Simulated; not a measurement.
# C (Diamond): a point defect seen from the nuclei (Ti on a C site)

Aim: the field gradients at and around a point defect: Ti on a C site in C (Diamond), cell charge 0. The cell is a supercell built from a COD entry. Planned: a single point, then a relaxation, then a check of n_extra_bands.

Program: an electronic-structure code. Level of theory: DFT, PBE, plane-wave PAW, default files, scalar-relativistic, as far as a step names no other. These are calculated values, not measurements.

**1. The system as given**

It takes space group F-43m (No. 216, cubic). The conventional cell has a = 10.700 Å, b = 10.700 Å, c = 10.700 Å, α = 90.00°, β = 90.00°, γ = 90.00°. Ti (site symmetry -43m) is surrounded by 4 C at 1.54 Å. C (site symmetry m) is surrounded by 4 C at 1.54 Å. Around C (site symmetry 3m) lie 4 C at 1.54 Å. Around C (site symmetry 2mm) lie 4 C at 1.54 Å. Around C (site symmetry 3m) lie 1 Ti at 1.54 Å and 3 C at 1.54 Å. Only part of the 10 independent sites is listed.

Coordinates:

```
CELL_PARAMETERS angstrom
0.00000 5.35011 5.35011
5.35011 0.00000 5.35011
5.35011 5.35011 0.00000
ATOMIC_POSITIONS crystal
Ti 0.00000 0.00000 0.00000
C 0.00000 0.00000 0.33333
C 0.00000 0.00000 0.66667
C 0.00000 0.33333 0.00000
C 0.00000 0.33333 0.33333
C 0.00000 0.33333 0.66667
C 0.00000 0.66667 0.00000
C 0.00000 0.66667 0.33333
C 0.00000 0.66667 0.66667
C 0.33333 0.00000 0.00000
C 0.33333 0.00000 0.33333
C 0.33333 0.00000 0.66667
C 0.33333 0.33333 0.00000
C 0.33333 0.33333 0.33333
C 0.33333 0.33333 0.66667
C 0.33333 0.66667 0.00000
C 0.33333 0.66667 0.33333
C 0.33333 0.66667 0.66667
C 0.66667 0.00000 0.00000
C 0.66667 0.00000 0.33333
C 0.66667 0.00000 0.66667
C 0.66667 0.33333 0.00000
C 0.66667 0.33333 0.33333
C 0.66667 0.33333 0.66667
C 0.66667 0.66667 0.00000
C 0.66667 0.66667 0.33333
C 0.66667 0.66667 0.66667
C 0.08333 0.08333 0.08333
C 0.08333 0.08333 0.41667
C 0.08333 0.08333 0.75000
C 0.08333 0.41667 0.08333
C 0.08333 0.41667 0.41667
C 0.08333 0.41667 0.75000
C 0.08333 0.75000 0.08333
C 0.08333 0.75000 0.41667
C 0.08333 0.75000 0.75000
C 0.41667 0.08333 0.08333
C 0.41667 0.08333 0.41667
C 0.41667 0.08333 0.75000
C 0.41667 0.41667 0.08333
C 0.41667 0.41667 0.41667
C 0.41667 0.41667 0.75000
C 0.41667 0.75000 0.08333
C 0.41667 0.75000 0.41667
C 0.41667 0.75000 0.75000
C 0.75000 0.08333 0.08333
C 0.75000 0.08333 0.41667
C 0.75000 0.08333 0.75000
C 0.75000 0.41667 0.08333
C 0.75000 0.41667 0.41667
C 0.75000 0.41667 0.75000
C 0.75000 0.75000 0.08333
C 0.75000 0.75000 0.41667
C 0.75000 0.75000 0.75000
```

Atom 1 of the input is the impurity.

**2. Gradients at the starting positions**

Input file input.yaml:

```yaml
crystal:
  lattice:
    - [0.0, 5.35011, 5.35011]
    - [5.35011, 0.0, 5.35011]
    - [5.35011, 5.35011, 0.0]
  atoms:
    - { symbol: Ti, position: [0.0, 0.0, 0.0] }
    - { symbol: C, position: [0.0, 0.0, 0.3333333333] }
    - { symbol: C, position: [0.0, 0.0, 0.6666666667] }
    - { symbol: C, position: [0.0, 0.3333333333, 0.0] }
    - { symbol: C, position: [0.0, 0.3333333333, 0.3333333333] }
    - { symbol: C, position: [0.0, 0.3333333333, 0.6666666667] }
    - { symbol: C, position: [0.0, 0.6666666667, 0.0] }
    - { symbol: C, position: [0.0, 0.6666666667, 0.3333333333] }
    - { symbol: C, position: [0.0, 0.6666666667, 0.6666666667] }
    - { symbol: C, position: [0.3333333333, 0.0, 0.0] }
    - { symbol: C, position: [0.3333333333, 0.0, 0.3333333333] }
    - { symbol: C, position: [0.3333333333, 0.0, 0.6666666667] }
    - { symbol: C, position: [0.3333333333, 0.3333333333, 0.0] }
    - { symbol: C, position: [0.3333333333, 0.3333333333, 0.3333333333] }
    - { symbol: C, position: [0.3333333333, 0.3333333333, 0.6666666667] }
    - { symbol: C, position: [0.3333333333, 0.6666666667, 0.0] }
    - { symbol: C, position: [0.3333333333, 0.6666666667, 0.3333333333] }
    - { symbol: C, position: [0.3333333333, 0.6666666667, 0.6666666667] }
    - { symbol: C, position: [0.6666666667, 0.0, 0.0] }
    - { symbol: C, position: [0.6666666667, 0.0, 0.3333333333] }
    - { symbol: C, position: [0.6666666667, 0.0, 0.6666666667] }
    - { symbol: C, position: [0.6666666667, 0.3333333333, 0.0] }
    - { symbol: C, position: [0.6666666667, 0.3333333333, 0.3333333333] }
    - { symbol: C, position: [0.6666666667, 0.3333333333, 0.6666666667] }
    - { symbol: C, position: [0.6666666667, 0.6666666667, 0.0] }
    - { symbol: C, position: [0.6666666667, 0.6666666667, 0.3333333333] }
    - { symbol: C, position: [0.6666666667, 0.6666666667, 0.6666666667] }
    - { symbol: C, position: [0.0833333333, 0.0833333333, 0.0833333333] }
    - { symbol: C, position: [0.0833333333, 0.0833333333, 0.4166666667] }
    - { symbol: C, position: [0.0833333333, 0.0833333333, 0.75] }
    - { symbol: C, position: [0.0833333333, 0.4166666667, 0.0833333333] }
    - { symbol: C, position: [0.0833333333, 0.4166666667, 0.4166666667] }
    - { symbol: C, position: [0.0833333333, 0.4166666667, 0.75] }
    - { symbol: C, position: [0.0833333333, 0.75, 0.0833333333] }
    - { symbol: C, position: [0.0833333333, 0.75, 0.4166666667] }
    - { symbol: C, position: [0.0833333333, 0.75, 0.75] }
    - { symbol: C, position: [0.4166666667, 0.0833333333, 0.0833333333] }
    - { symbol: C, position: [0.4166666667, 0.0833333333, 0.4166666667] }
    - { symbol: C, position: [0.4166666667, 0.0833333333, 0.75] }
    - { symbol: C, position: [0.4166666667, 0.4166666667, 0.0833333333] }
    - { symbol: C, position: [0.4166666667, 0.4166666667, 0.4166666667] }
    - { symbol: C, position: [0.4166666667, 0.4166666667, 0.75] }
    - { symbol: C, position: [0.4166666667, 0.75, 0.0833333333] }
    - { symbol: C, position: [0.4166666667, 0.75, 0.4166666667] }
    - { symbol: C, position: [0.4166666667, 0.75, 0.75] }
    - { symbol: C, position: [0.75, 0.0833333333, 0.0833333333] }
    - { symbol: C, position: [0.75, 0.0833333333, 0.4166666667] }
    - { symbol: C, position: [0.75, 0.0833333333, 0.75] }
    - { symbol: C, position: [0.75, 0.4166666667, 0.0833333333] }
    - { symbol: C, position: [0.75, 0.4166666667, 0.4166666667] }
    - { symbol: C, position: [0.75, 0.4166666667, 0.75] }
    - { symbol: C, position: [0.75, 0.75, 0.0833333333] }
    - { symbol: C, position: [0.75, 0.75, 0.4166666667] }
    - { symbol: C, position: [0.75, 0.75, 0.75] }
kpoints:
  mp_grid: { grid: [3, 3, 3] }
scf:
  occupations: { method: fermi_dirac, width: 0.01 }
hamiltonian:
  xc: pbe
  pseudopotentials: { kind: paw }
output:
  forces: true
  stress: true
  populations: true
  efg: { quadrupole_moments_barn: { Ti: 0.247 }, contact_densities: true }
  write_density: true
  write_potential: true
  elf: true
  volumetric_format: npy
```

Started as:

```sh
$ dft run input.yaml --threads 1 --pin off --max-ram 3072MiB --backend cpu --events-out ev --progress --plain --runs-dir out
```

Output:

```text
Warning: RAYON_NUM_THREADS=1 ignored (pool sized by the plan → 1); use --threads N
Engine: dft, x86_64-unknown-linux-gnu
Pseudopotentials: kind: paw
Pseudopotential: Ti, paw, valence charge 12, recommended cutoff 420 eV (normal), Ti.paw
Pseudopotential: C, paw, valence charge 4, recommended cutoff 420 eV (normal), C.paw
Functional definition: PBE
  parameter kappa = 0.804
  parameter beta = 0.06672455060314922
  exchange = pbe_x(kappa = kappa, mu = beta*pi^2/3)
  correlation = pbe_c(beta = beta)
Crystal: 54 atoms, lattice volume = 306.280 Å³
Basis set: ecut = 420 eV, 5961 PW (Γ), exchange–correlation on 108×108×108 points (8 copies of the dense FFT grid, shifted against one another)
Bands: 166, of which v1, the nominal top of the filled ones, is band 112 counted from 1 (111 counted from 0)
Symmetry: 24 space group operations
Space group: F-43m (ITA 216), of the structure as read, at distance tolerance 6.7e-5 Å
k-points: 4 of 27 (time reversal used)
Non-local potential: Ti, projectors of the file, l = 0: 3, l = 1: 2, l = 2: 3, l = 3: 1
Non-local potential: C, projectors of the file, l = 0: 2, l = 1: 2, l = 2: 1
PAW form: soft (Blöchl's): semilocal exchange-correlation on the pseudo side does not see the compensation charge
PAW one-centre angular grid: Ti, 590 points (default); XC on 64 Gauss nodes
PAW one-centre angular grid: C, 110 points (default); XC on 64 Gauss nodes
Initial density: superposition of atomic densities (neutral atoms: chi_scale 0, normalization atom), corrected by the library's trained network
Initial wavefunctions: pseudopotential atomic-orbital guess
Functional: x = pbe(κ = 0.804, μ = 0.2195149727645171), c = pbe(β = 0.06672455060314922)
SCF iter   1: F=—  HF=-15772.361791 eV  |F-HF|=—  |Δ(HF+E_count)|=         —  Δρ=1.20e-2  dr2=2.25e-1  ethr=1.77e-3  ⟨swp⟩=6.0  Hψ=2787  notcnv=0  defer=63
preconditioner: auto → Resta (q_TF=auto, 2.590 Å⁻¹)  ε∞=4.4  [insulator: Δε(μ)=2.149 eV  Ē_g=17.169 eV  σ=0.010 eV  W_gap=1.00  n_scr=88 (ndim 8)  ℏωp=31.6 eV  f_vac=0.000  D(μ)=0.00/eV (n_scr^D=0)  ε∞_Penn≈4.4]
SCF iter   2: F=—  HF=-15772.349615 eV  |F-HF|=—  |Δ(HF+E_count)|=   1.22e-2  Δρ=6.30e-3  dr2=6.13e-2  ethr=1.01e-4  ⟨swp⟩=3.0  Hψ=1240  notcnv=0  defer=192
SCF iter   3: F=—  HF=-15772.352941 eV  |F-HF|=—  |Δ(HF+E_count)|=   3.33e-3  Δρ=7.75e-4  dr2=1.28e-3  ethr=2.74e-5  ⟨swp⟩=2.2  Hψ=945  notcnv=0  defer=192
SCF iter   4: F=—  HF=-15772.353296 eV  |F-HF|=—  |Δ(HF+E_count)|=   3.56e-4  Δρ=1.59e-4  dr2=5.82e-5  ethr=5.73e-7  ⟨swp⟩=2.0  Hψ=925  notcnv=0  defer=192
SCF iter   5: F=—  HF=-15772.353155 eV  |F-HF|=—  |Δ(HF+E_count)|=   1.41e-4  Δρ=2.68e-5  dr2=1.46e-6  ethr=2.60e-8  ⟨swp⟩=2.0  Hψ=917  notcnv=0  defer=192
SCF iter   6: F=-15772.353156 eV  HF=-15772.353156 eV  |F-HF|=1.07e-8  |Δ(HF+E_count)|=   1.01e-6  Δρ=4.29e-6  dr2=4.55e-8  ethr=4.46e-11  ⟨swp⟩=18.2  Hψ=5141  notcnv=0
SCF 1 converged in 6 iterations: F = -15772.353156 eV  dr2 = 4.55e-8
SCF converged after 6 iterations
Free energy (F): -15772.353156 eV
Harris-Foulkes:  -15772.353156 eV  (|F-HF|=1.07e-8)
Internal energy: -15772.353156 eV  (E = F + TS)
E sigma→0 (E₀):  -15772.353156 eV
Fermi energy:    15.088861 eV
--- Per-component energies (eV) ---
[... 14 lines left out ...]
--- Forces (eV/Å), atoms counted from 1 ---
  atom   1  Ti     0.00000000    -0.00000000    -0.00000000
  atom   2  C      0.10547676     0.10547676     0.08701795
  atom   3  C     -0.10547676    -0.10547676     0.08701795
  atom   4  C      0.10547676     0.08701795     0.10547676
  atom   5  C      0.01544123    -0.01544123    -0.01544123
  atom   6  C     -0.08701795    -0.10547676     0.10547676
[... 48 lines left out ...]
  max |Σ_I F_I| component: 3.83e-15 eV/Å
--- Stress (GPa, compression-positive) ---
       26.756836      -0.000000      -0.000000
       -0.000000      26.756836       0.000000
       -0.000000       0.000000      26.756836
  P = ⅓ Tr σ = 26.7568 GPa (267.568 kbar)
--- PAW observables at the nuclei: V_zz in 10²¹ V/m², potentials from the cell's mean, atoms counted from 1 ---
[... 48 lines left out ...]
  atom  25  C  V_zz =    -0.004483   η = 0.0000   by run symmetry: allowed
            electrostatic potential = -419.658167 V   contact ρ = 866.308568 e/Å³
  atom  26  C  V_zz =    -0.021073   η = 0.6428   by run symmetry: allowed
            electrostatic potential = -419.665023 V   contact ρ = 866.312067 e/Å³
  atom  27  C  V_zz =    -0.004483   η = 0.0000   by run symmetry: allowed
            electrostatic potential = -419.658167 V   contact ρ = 866.308568 e/Å³
  atom  28  C  V_zz =    -4.495925   η = 0.0000   by run symmetry: allowed
            electrostatic potential = -421.861534 V   contact ρ = 868.326617 e/Å³
  atom  29  C  V_zz =    +0.149666   η = 0.7071   by run symmetry: allowed
            electrostatic potential = -419.724378 V   contact ρ = 866.405410 e/Å³
  atom  30  C  V_zz =    -4.495925   η = 0.0000   by run symmetry: allowed
            electrostatic potential = -421.861534 V   contact ρ = 868.326617 e/Å³
  atom  31  C  V_zz =    +0.149666   η = 0.7071   by run symmetry: allowed
            electrostatic potential = -419.724378 V   contact ρ = 866.405410 e/Å³
  atom  32  C  V_zz =    +0.149666   η = 0.7071   by run symmetry: allowed
            electrostatic potential = -419.724378 V   contact ρ = 866.405410 e/Å³
  atom  33  C  V_zz =    +0.102800   η = 0.6946   by run symmetry: allowed
            electrostatic potential = -419.673891 V   contact ρ = 866.390048 e/Å³
  atom  34  C  V_zz =    -4.495925   η = 0.0000   by run symmetry: allowed
            electrostatic potential = -421.861534 V   contact ρ = 868.326617 e/Å³
  atom  35  C  V_zz =    +0.102800   η = 0.6946   by run symmetry: allowed
            electrostatic potential = -419.673891 V   contact ρ = 866.390048 e/Å³
  atom  36  C  V_zz =    +0.102800   η = 0.6946   by run symmetry: allowed
            electrostatic potential = -419.673891 V   contact ρ = 866.390048 e/Å³
  atom  37  C  V_zz =    +0.149666   η = 0.7071   by run symmetry: allowed
            electrostatic potential = -419.724378 V   contact ρ = 866.405410 e/Å³
  atom  38  C  V_zz =    +0.149666   η = 0.7071   by run symmetry: allowed
            electrostatic potential = -419.724378 V   contact ρ = 866.405410 e/Å³
  atom  39  C  V_zz =    +0.102800   η = 0.6946   by run symmetry: allowed
            electrostatic potential = -419.673891 V   contact ρ = 866.390048 e/Å³
  atom  40  C  V_zz =    +0.149666   η = 0.7071   by run symmetry: allowed
            electrostatic potential = -419.724378 V   contact ρ = 866.405410 e/Å³
  atom  41  C  V_zz =    -0.045545   η = 0.0000   by run symmetry: allowed
            electrostatic potential = -419.682591 V   contact ρ = 866.309762 e/Å³
  atom  42  C  V_zz =    -0.045545   η = 0.0000   by run symmetry: allowed
            electrostatic potential = -419.682591 V   contact ρ = 866.309762 e/Å³
  atom  43  C  V_zz =    +0.102800   η = 0.6946   by run symmetry: allowed
            electrostatic potential = -419.673891 V   contact ρ = 866.390048 e/Å³
  atom  44  C  V_zz =    -0.045545   η = 0.0000   by run symmetry: allowed
            electrostatic potential = -419.682591 V   contact ρ = 866.309762 e/Å³
  atom  45  C  V_zz =    +0.102800   η = 0.6946   by run symmetry: allowed
            electrostatic potential = -419.673891 V   contact ρ = 866.390048 e/Å³
  atom  46  C  V_zz =    -4.495925   η = 0.0000   by run symmetry: allowed
            electrostatic potential = -421.861534 V   contact ρ = 868.326617 e/Å³
  atom  47  C  V_zz =    +0.102800   η = 0.6946   by run symmetry: allowed
            electrostatic potential = -419.673891 V   contact ρ = 866.390048 e/Å³
  atom  48  C  V_zz =    +0.102800   η = 0.6946   by run symmetry: allowed
            electrostatic potential = -419.673891 V   contact ρ = 866.390048 e/Å³
  atom  49  C  V_zz =    +0.102800   η = 0.6946   by run symmetry: allowed
            electrostatic potential = -419.673891 V   contact ρ = 866.390048 e/Å³
  atom  50  C  V_zz =    -0.045545   η = 0.0000   by run symmetry: allowed
            electrostatic potential = -419.682591 V   contact ρ = 866.309762 e/Å³
  atom  51  C  V_zz =    +0.102800   η = 0.6946   by run symmetry: allowed
            electrostatic potential = -419.673891 V   contact ρ = 866.390048 e/Å³
  atom  52  C  V_zz =    +0.102800   η = 0.6946   by run symmetry: allowed
            electrostatic potential = -419.673891 V   contact ρ = 866.390048 e/Å³
  atom  53  C  V_zz =    +0.102800   η = 0.6946   by run symmetry: allowed
            electrostatic potential = -419.673891 V   contact ρ = 866.390048 e/Å³
  atom  54  C  V_zz =    -0.000000   η = 0.0000   by run symmetry: forbidden
            electrostatic potential = -419.673720 V   contact ρ = 866.339363 e/Å³
--- Band table (eV) ---
[... 4 lines left out ...]
--- Löwdin populations: 54 sites ---
  site symbol       q [e]
[... 54 lines left out ...]
  spilling = 0.003445 (of n_electrons = 224.000000)
```

Wall time 24 s (1 thread of Intel Xeon Platinum 8488C (Sapphire Rapids), shared host); peak memory 0.75 GiB.

At the end: gap on the mesh 2.18 eV, largest force 20.160 eV/Å, pressure 26.8 GPa.

The printed gradients, by site:

```tsv
site	atoms	distance from the defect (Å)	V_zz (10²¹ V/m²)	η	C_Q (MHz)
Ti	1	0.00	0.00	–	0 (⁴⁹Ti)
C28	28, 30, 34, 46	1.54	-4.50	0.00	–
C2	2, 3, 4, 6, …	2.52	0.52	0.08	–
C33	33, 35, 36, 39, …	2.96	0.10	0.69	–
C15	15, 17, 18, 23, …	3.57	-0.021	0.64	–
C29	29, 31, 32, 37, …	3.89	0.15	0.71	–
C5	5, 11, 13, 14	4.37	0.014	0.00	–
C9	9, 21, 25, 27	4.37	-0.004	0.00	–
C41	41, 42, 44, 50	4.63	-0.046	0.00	–
C54	54	4.63	0.00	–	–
```

V_zz is the principal component of the electric field gradient with the largest magnitude, η = (V_xx − V_yy)/V_zz and C_Q = eQV_zz/h. Q values from Pyykkö, Mol. Phys. 116, 1328 (2018). A dash under C_Q marks elements without a common quadrupolar isotope.

Direction of the V_zz axis (Cartesian unit vector):

```tsv
site	atom	x	y	z
C2	2	0.67	0.67	-0.32
C28	28	0.58	0.58	0.58
C29	29	0.71	0.71	0.00
C33	33	0.71	0.71	0.00
C41	41	0.58	0.58	0.58
```

Density in a lattice plane of the grid's cell (edges 7.57 and 7.57 Å, at 0.000 of the third edge), which holds Ti and C.

Values in e/Å³, 12 rows by 12 columns:
```
 3.52  3.38  0.32  0.28  1.21  1.19  0.24  0.25  1.20  1.20  0.28  0.32
 0.67  1.50  0.68  0.28  0.57  1.19  0.55  0.25  0.56  1.18  0.56  0.28
 1.20  1.23  1.20  1.17  1.21  1.20  1.18  1.19  1.21  1.20  1.18  1.20
 1.76  1.18  0.55  1.18  1.78  1.20  0.55  1.20  1.79  1.21  0.56  1.20
 1.20  1.21  0.26  0.26  1.21  1.19  0.24  0.25  1.20  1.19  0.25  0.25
 0.55  1.19  0.55  0.24  0.55  1.19  0.55  0.24  0.55  1.18  0.55  0.24
 1.20  1.20  1.19  1.19  1.20  1.20  1.19  1.19  1.20  1.20  1.19  1.19
 1.76  1.21  0.56  1.21  1.79  1.20  0.55  1.21  1.78  1.21  0.57  1.21
 1.20  1.18  0.26  0.26  1.21  1.19  0.24  0.26  1.18  1.17  0.28  0.28
 0.67  1.22  0.55  0.26  0.56  1.19  0.55  0.26  0.55  1.20  0.68  0.32
 3.51  1.51  1.22  1.18  1.21  1.20  1.19  1.21  1.18  1.23  1.50  3.38
10.98  3.51  0.67  1.20  1.76  1.20  0.55  1.20  1.76  1.20  0.67  3.52
```
Columns run along the first of these edges and rows up along the second, over one cell in 12 and 12 even steps from the bottom left corner. Atoms in the plane (fractional): Ti at (0.00, 0.00), C at (0.00, 0.33), C at (0.00, 0.67), C at (0.33, 1.00), C at (0.33, 0.33), C at (0.33, 0.67), C at (0.67, 1.00), C at (0.67, 0.33), C at (0.67, 0.67).

ELF in the same plane.

Ten even steps from ' ' (0.00) to '@' (0.89):
```
++==##==..::==**++==**++::::==**++==**++--..--##
======--..  ..==%%@@@@**..  ..==%%@@@@**::    ::
++**##**==::..::++%%@@##==....::++%%@@##==....::
##%%%%##%%**====**##****##**==++**##****##**==++
##@@%%**##@@##++%%@@%%**%%@@%%**%%@@%%**%%@@%%**
::##@@##**@@%%--::%%@@####@@@@--::%%@@####@@@@--
  ::##**==++##==  ::##**==++##==  ::##**==++##==
######++::..--**######++....--**######++::..--**
%%@@@@**::    --##@@@@##::    --##@@@@##::    --
++##%%##++::..::++##%%##++::..::++##%%##++::..::
%%%%****##%%****##%%****%%%%****##%%**++##%%****
##@@@@##%%@@%%++##@@@@##%%@@%%++##@@@@**%%@@%%++
  ++@@##**%%%%--..++@@##**%%%%--..**@@##**%%%%--
::--**++----**++::--**++----**++::::**++----**++
##%%%%++::  ::++%%%%%%++..  ::++##%%##++::  ::++
##@@@@##--..  ::**@@@@##--    ::**%%@@##==..  --
++%%##**++==----++######**==--==++****%%**::..::
==**%%**##%%##**%%@@##**%%@@##**%%%%**##%%==++##
====++%%%%@@%%==++@@@@##%%@@@@==++@@@@%%%%++++++
  --++--**####--  --%%##++##%%--  --####**--++--
```
Columns run along the first of these edges and rows up along the second, over one cell in 24 and 20 even steps from the bottom left corner. Atoms in the plane (fractional): Ti at (0.00, 0.00), C at (0.00, 0.33), C at (0.00, 0.67), C at (0.33, 1.00), C at (0.33, 0.33), C at (0.33, 0.67), C at (0.67, 1.00), C at (0.67, 0.33), C at (0.67, 0.67).

Both are smooth fields of the valence electrons: close to the nuclei they are not physical.

The highest ELF values outside the cores: 0.95 on the C–C line, 0.8 Å from C; 0.82 on the C–Ti line, 0.6 Å from C.

(Continued in part 2 of 3.)
